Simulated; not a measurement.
# Bi: stress in a strained cell

Bi is deformed so: equal xx and yy strain of -2 %. What stress and forces result, by LAPW, PAW and all-electron datasets made for the crystal?

Computed with an electronic-structure code (DFT PBEsol, scalar-relativistic, unless a step's input says otherwise).

## (1) The starting structure

The structure is monoclinic, space group C2/m (No. 12). The conventional cell has a = 6.673 Å, b = 6.111 Å, c = 3.300 Å, α = 90.00°, β = 110.41°, γ = 90.00°. Bi (site symmetry m) is surrounded by 6 Bi at 3.15 to 3.31 Å.

Coordinates:

```xyz
2
Lattice="3.3363 -3.0554 0.0000 3.3363 3.0554 0.0000 -1.1510 0.0000 3.0929" Properties=species:S:1:pos:R:3 pbc="T T T"
Bi    1.5087    0.0000    0.4608
Bi    4.0129    0.0000    2.6321
```

Atoms are numbered in the order of the input: Bi1, Bi2.

## (2) After the deformation

Space group C2/m before, C2/m after.

## (3) Full-potential LAPW

The input, input.yaml:

```yaml
crystal:
  lattice:
    - [3.2695544, -2.994292, 0.0]
    - [3.2695544, 2.994292, 0.0]
    - [-1.1279604, 0.0, 3.09291]
  atoms:
    - { symbol: Bi, position: [0.2518, 0.2518, 0.149] }
    - { symbol: Bi, position: [0.7482, 0.7482, 0.851] }
kpoints:
  mp_grid: { grid: [8, 8, 11] }
  band_path:
    path:
      - [0.0, 0.0, 0.0]
      - [-0.4875643446, 0.4875643446, 0.0]
      - [-0.5124356554, -0.4875643446, 0.0]
      - [-0.5, -0.5, 0.0]
      - [0.0, 0.0, 0.0]
      - [-0.5, -0.5, 0.5]
      - [-0.6741055012, -0.3258944988, 0.5]
      - [-0.3258944988, 0.3258944988, 0.5]
      - [0.0, 0.0, 0.5]
    npoints: 5
scf:
  occupations: { method: fermi_dirac, width: 0.05 }
hamiltonian:
  xc: pbesol
  pseudopotentials: { kind: all_electron, lapw: { basis_error: 0.00025 } }
output:
  forces: true
  stress: true
  eigenvalues: true
```

The run is started by

```console
> dft run input.yaml --threads 1 --pin off --max-ram 3072MiB --backend cpu --events-out ev --progress --plain --runs-dir out
```

What it wrote:

```text
LAPW: plane waves up to 7.963 Å⁻¹, error target 2.5e-4 eV per atom; small_component_spin mean_spin; Bi in spheres of 1.549 Å, 37 of its electrons in bands, Dirac shells []
Engine: dft
Pseudopotentials: kind: all_electron
Pseudopotential: Bi, LAPW, valence charge 37, Koelling and Harmon's equation, gaussian nucleus
Functional definition: PBEsol
  exchange = pbesol_x
  correlation = pbesol_c
Crystal: 2 atoms, lattice volume = 60.559 Å³
Basis set: ecut = 241.55975789372184 eV, 521 PW (Γ), exchange–correlation at level 2
Bands: 45, of which v1, the nominal top of the filled ones, is band 37 counted from 1 (36 counted from 0)
Symmetry: 4 space group operations
Space group: C2/m (ITA 12), of the structure as read, at distance tolerance 3.9e-5 Å
k-points: 201 of 704
Non-local potential: Bi, projectors of the file, none
Initial density: superposition of atomic densities (chi_scale 0.1, normalization cell)
Initial wavefunctions: plane waves of lowest kinetic energy (no species holds an atomic orbital)
Functional: x = pbesol(κ = 0.804, μ = 0.12345679012345678), c = pbesol(β = 0.046)
iter 1 solved again at ethr=3.23e-5 eV; its pass at ethr=1.00e-1 eV (dr2=2.39e-2 eV) is discarded
SCF iter   1: F=—  HF=-1171102.843010 eV  |F-HF|=—  |Δ(HF+E_count)|=         —  Δρ=7.36e-3  dr2=2.40e-2  ethr=3.23e-5  ⟨swp⟩=3.1  Hψ=57439  notcnv=0
preconditioner: auto → LDOS  [metal: Δε(μ)=0.037 eV  Ē_g=23.455 eV  σ=0.050 eV  W_gap=0.18  n_scr=20 (ndim 8)  ℏωp=26.1 eV  f_vac=0.059  D(μ)=0.90/eV (n_scr^D=4)  β→1.0]
iter 2 solved again at ethr=4.55e-7 eV; its pass at ethr=3.23e-5 eV (dr2=3.37e-4 eV) is discarded
SCF iter   2: F=—  HF=-1171102.837507 eV  |F-HF|=—  |Δ(HF+E_count)|=   5.50e-3  Δρ=9.87e-4  dr2=3.37e-4  ethr=4.55e-7  ⟨swp⟩=2.0  Hψ=44825  notcnv=0
SCF iter   3: F=—  HF=-1171102.833418 eV  |F-HF|=—  |Δ(HF+E_count)|=   4.09e-3  Δρ=4.46e-4  dr2=7.25e-5  ethr=4.55e-7  ⟨swp⟩=3.0  Hψ=29137  notcnv=0
SCF iter   4: F=—  HF=-1171102.831972 eV  |F-HF|=—  |Δ(HF+E_count)|=   1.45e-3  Δρ=1.55e-4  dr2=9.20e-6  ethr=9.80e-8  ⟨swp⟩=2.0  Hψ=26375  notcnv=0
SCF iter   5: F=—  HF=-1171102.831882 eV  |F-HF|=—  |Δ(HF+E_count)|=   9.00e-5  Δρ=4.61e-5  dr2=6.96e-7  ethr=1.24e-8  ⟨swp⟩=2.9  Hψ=26687  notcnv=0
SCF iter   6: F=-1171102.831880 eV  HF=-1171102.831880 eV  |F-HF|=7.43e-8  |Δ(HF+E_count)|=   2.51e-6  Δρ=6.64e-6  dr2=2.24e-8  ethr=9.40e-10  ⟨swp⟩=3.0  Hψ=26977  notcnv=0
SCF 1 converged in 6 iterations: F = -1171102.831880 eV  dr2 = 2.24e-8
NSCF: frozen V_eff on 41 k-points
SCF converged after 6 iterations
Free energy (F): -1171102.831880 eV
Harris-Foulkes:  -1171102.831880 eV  (|F-HF|=7.43e-8)
Internal energy: -1171102.824218 eV  (E = F + TS)
E sigma→0 (E₀):  -1171102.828049 eV
Entropy (-TS):   -0.007662 eV (-3.831 meV/atom)
Fermi energy:    16.161895 eV
--- Per-component energies (eV) ---
  E_band       = -5180.741943
  E_kinetic    = 1355581.019371
  E_xc         = -21300.744654
  E_electrostatic = -2505383.098935  (all electrons and nuclei)
  E_smearing   = -0.007662  (= −TS)
  E_closure    = 0.000000  (closes the sum)
  E_atoms      = -1171094.363200  (free atoms, spherical and without spin; not in F)
  Σ components = -1171102.831880   (vs F -1171102.831880, Δ=0.00e0)
  Basis errors (estimates in eV, not in F): energy 8.5e-5 per atom: plane waves 7.4e-5 (4.1e-5 summed), levels above the bands 1.3e-87, relativity 6.5e-9, radial functions 1.1e-5, core shells 2.7e-8; eigenvalues (radial functions only) 1.1e-6; not estimated: angular momenta, meshes, grids; target (lapw.basis_error) 2.5e-4; muffin-tin radii Bi 1.549 Å
--- Forces (eV/Å), atoms counted from 1 ---
  atom   1  Bi    -0.01527995    -0.00000000    -0.00404743
  atom   2  Bi     0.01527995     0.00000000     0.00404743
  max |Σ_I F_I| component: 0.00e0 eV/Å
--- Stress (GPa, compression-positive) ---
        4.965970       0.000000       0.300407
        0.000000       3.443608      -0.000000
        0.300407      -0.000000       3.331559
  P = ⅓ Tr σ = 3.9137 GPa (39.137 kbar)
--- Band table (eV; the first three rows and the last of 201) ---
  k-point 0: bands = ["-137.0201", "-137.0200", "-132.1690", "-132.1690", "-132.1689", "-132.1689", "-132.1639", "-132.1639", "-132.1635", "-132.1635", "-132.1599", "-132.1599", "-132.1599", "-132.1599", "-132.1586", "-132.1586", "-75.2346", "-75.2301", "-75.2293", "-75.2286", "-75.2150", "-75.2111", "-6.8908", "-6.7951", "-6.7534", "-6.7475", "-6.6216", "-6.5796", "-6.5563", "-6.5560", "-6.5006", "-6.3801", "2.3074", "7.3634", "12.8049", "13.0342", "18.7894", "19.9016", "20.1707", "20.4844", "20.6986", "23.8486", "24.7074", "24.9433", "25.9280"]
  k-point 1: bands = ["-137.0201", "-137.0200", "-132.1690", "-132.1690", "-132.1689", "-132.1689", "-132.1639", "-132.1639", "-132.1635", "-132.1635", "-132.1599", "-132.1599", "-132.1599", "-132.1599", "-132.1586", "-132.1586", "-75.2345", "-75.2301", "-75.2295", "-75.2288", "-75.2149", "-75.2112", "-6.8851", "-6.7783", "-6.7492", "-6.7245", "-6.6271", "-6.5871", "-6.5649", "-6.5619", "-6.5026", "-6.3841", "2.4322", "7.3858", "12.8912", "13.2292", "18.3756", "18.9425", "19.8129", "20.1817", "20.4618", "24.3322", "24.8980", "25.2191", "25.8553"]
  k-point 2: bands = ["-137.0201", "-137.0200", "-132.1690", "-132.1690", "-132.1689", "-132.1689", "-132.1639", "-132.1639", "-132.1635", "-132.1635", "-132.1599", "-132.1599", "-132.1599", "-132.1599", "-132.1586", "-132.1586", "-75.2345", "-75.2301", "-75.2299", "-75.2293", "-75.2148", "-75.2113", "-6.8696", "-6.7378", "-6.7331", "-6.6650", "-6.6413", "-6.6087", "-6.5878", "-6.5734", "-6.5086", "-6.3957", "2.8021", "7.4468", "13.1422", "13.7717", "16.1405", "18.2748", "19.3816", "19.6367", "20.2384", "23.9017", "24.6194", "25.4038", "26.0161"]
  k-point 200: bands = ["-137.0200", "-137.0200", "-132.1690", "-132.1690", "-132.1689", "-132.1689", "-132.1639", "-132.1639", "-132.1635", "-132.1635", "-132.1599", "-132.1599", "-132.1599", "-132.1599", "-132.1586", "-132.1586", "-75.2345", "-75.2315", "-75.2309", "-75.2298", "-75.2145", "-75.2117", "-6.7629", "-6.7014", "-6.6879", "-6.6791", "-6.6567", "-6.6256", "-6.5735", "-6.5643", "-6.4677", "-6.4478", "5.7987", "6.7768", "11.9566", "13.2244", "13.2912", "15.0885", "17.0641", "17.9499", "23.2627", "25.8340", "25.9502", "26.0334", "27.9452"]
```

Wall time 1.8 min (1 thread of Arm Neoverse V1, shared host); peak memory 0.91 GiB.

In short: pressure 3.91 GPa; no gap; largest force 0.016 eV/Å.

(Continued in part 2 of 2.)
